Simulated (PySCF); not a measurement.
**CSeO (SMILES O=C=[Se]): revPBE/def2-TZVP**

What is the vertical ionisation energy of CSeO at revPBE/def2-TZVP? 

The results are computed with PySCF 2.14.0.

2 further runs of the same task are left out: 2 set aside as unsound or not needed.

**Experimental background.**

NIST CCCBDB quotes, for the gas: dipole moment 0.75 D.

The results are compared with them further down.

### Step 1. The molecule

CSeO: 3 atoms, total charge 0, spin state singlet. SMILES: `O=C=[Se]`. Geometry: relaxed at PBE0-D4/def2-TZVP.

Bond lengths: O1–C2 1.149 Å, C2–Se3 1.707 Å. Angles: O1–C2–Se3 180.0°.

### Step 2. The energy at revPBE/def2-TZVP

calc.py

```python
# O=C=[Se]
from pyscf import gto, dft

system = gto.Mole()
system.atom = '''
O     -1.549500     1.880126    -0.654828
C     -0.215656     0.261689    -0.091141
Se     1.765174    -2.141797     0.745969
'''
system.max_memory = 1860
system.basis = 'def2-tzvp'
system.unit = 'bohr'
system.verbose = 3
system.build()

calc0 = dft.RKS(system)
calc0.xc = 'revpbe'
calc0.conv_tol = 1e-10
calc0.grids.level = 5
calc0.kernel()
if not calc0.converged:
    calc0 = calc0.newton().run(calc0.mo_coeff, calc0.mo_occ)

etot = calc0.e_tot
print(f'total energy: {etot:.8f} hartree')
```

Command:

```console
OMP_NUM_THREADS=1 python calc.py
```

The program printed:

```text
converged SCF energy = -2514.72156303919
total energy: -2514.72156304 hartree
```

Wall time 14 s (1 thread of Arm Neoverse V1, shared host); peak memory 0.57 GiB.

### Step 3. The doublet cation

calc.py

```python
from pyscf import gto, dft

molecule = gto.M(
    atom='O -0.819960 0.994920 -0.346520; C -0.114120 0.138480 -0.048230; Se 0.934090 -1.133390 0.394750',
    max_memory=1860,
    charge=1,
    spin=1,
    verbose=3,
    basis='def2-tzvp',
)

mf = dft.UKS(molecule, xc='revpbe')
mf.grids.level = 5
mf.conv_tol = 1e-10
mf.kernel()
if not mf.converged:
    mf = mf.newton().run(mf.mo_coeff, mf.mo_occ)

etot = mf.e_tot
print('Final energy', etot)
```

Command:

```console
OMP_NUM_THREADS=1 python calc.py
```

The program printed:

```text
WARN: HOMO -0.277663833383575 >= LUMO -0.277663833383576

converged SCF energy = -2514.33857593738  <S^2> = 0.7545757  2S+1 = 2.0045705
Final energy -2514.338575937377
```

Run time: 26 s. Hardware: 1 thread of Arm Neoverse V1, shared host; peak memory 0.58 GiB.

### Step 4. Summary of results

Level: revPBE/def2-TZVP.

```
                                          quantity           value
                        singlet CSeO: total energy  -2514.72156 Eh
                       singlet CSeO: dipole moment          0.70 D
                         singlet CSeO: HOMO energy        -6.87 eV
                         singlet CSeO: LUMO energy        -1.85 eV
                       singlet CSeO: HOMO–LUMO gap         5.02 eV
                      doublet cation: total energy  -2514.33858 Eh
doublet cation: HOMO energy (highest over α and β)       -14.24 eV
 doublet cation: LUMO energy (lowest over α and β)       -13.94 eV
                              doublet cation: ⟨S²⟩           0.755
vertical ionisation energy (to the doublet cation)       10.422 eV
```

What this shows: Removing an electron at fixed nuclei costs 10.42 eV (240 kcal/mol). −ε(HOMO) before ionisation, 6.87 eV, is 3.55 eV below this ionisation energy. Mulliken charges (singlet CSeO) run from -0.07 on O1 to +0.08 on C2. At revPBE/def2-TZVP: Experiment gives 0.75 D for the dipole moment (NIST CCCBDB), so the computed value is 0.05 D (6 %) too low. Mulliken charges (doublet cation) run from +0.14 on O1 to +0.67 on Se3.
